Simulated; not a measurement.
# Tl²⁺ in [Xe] 4f14 5d10 6s1: an all-electron calculation

Aim: the levels, the sizes of the orbitals and the parts of the energy of the thallium ion Tl2+.

Method: scalar-relativistic Kohn-Sham, MS2 meta-GGA, spin-unpolarised, spherical densities, finite nucleus. Code: a radial shooting solver on a logarithmic mesh, Libxc functionals.

### 1 The system

- element: thallium (Z = 81)
- charge: +2
- electrons: 79
- configuration: [Xe] 4f14 5d10 6s1
- nuclear rms radius: 5.4759 fm

The outer shells:

Tl²⁺
```
[Xe] core
4f [↑↓][↑↓][↑↓][↑↓][↑↓][↑↓][↑↓]
5d [↑↓][↑↓][↑↓][↑↓][↑↓]
6s [↑ ]
```

### 2 The run

The run's settings:

```text
Z 81
configuration [Xe] 4f14 5d10 6s1
relativity scalar-relativistic
functional ms2,regtpss
spin unpolarised
nucleus finite rms 5.4759 fm
c 137.035999084
```

Command:

```
$ python run_ks.py task.json out
```

All runs below come from this command, one after another.

**Question.** What will this run give?

The runs gave:

| quantity | value |
| --- | --- |
| total energy | -20239.2270 hartree |
| exchange-correlation share of it | 1.86 % |
| −T/E | 1.1257 |
| highest occupied level | 6s, -25.142 eV |
| most extended occupied level | 6s, <r> = 2.28 bohr |
| radius at density 0.001 e/bohr³ | 3.61 bohr |
| maxima of the radial density | 4 |
| ionisation energy, NIST | 29.852 (exp.) eV |

The radial density shows 4 maxima for 6 occupied principal shells; where shells overlap, one shows as a shoulder or not at all. Relativity lifts −T/E to 1.126. Minus the highest eigenvalue, 25.142 eV, is 84 % of the tabulated ionisation energy (29.852 eV); the potential of a semilocal functional falls off too fast, so its top eigenvalue is too shallow. Spin polarisation and multiplet splitting are left out.

**Sources of the measured values.**

NIST reports: ionisation energy of Tl²⁺ 29.852 eV.

The run behind this took 0.17 s on one thread of Arm Neoverse N1. The host was shared with other jobs.
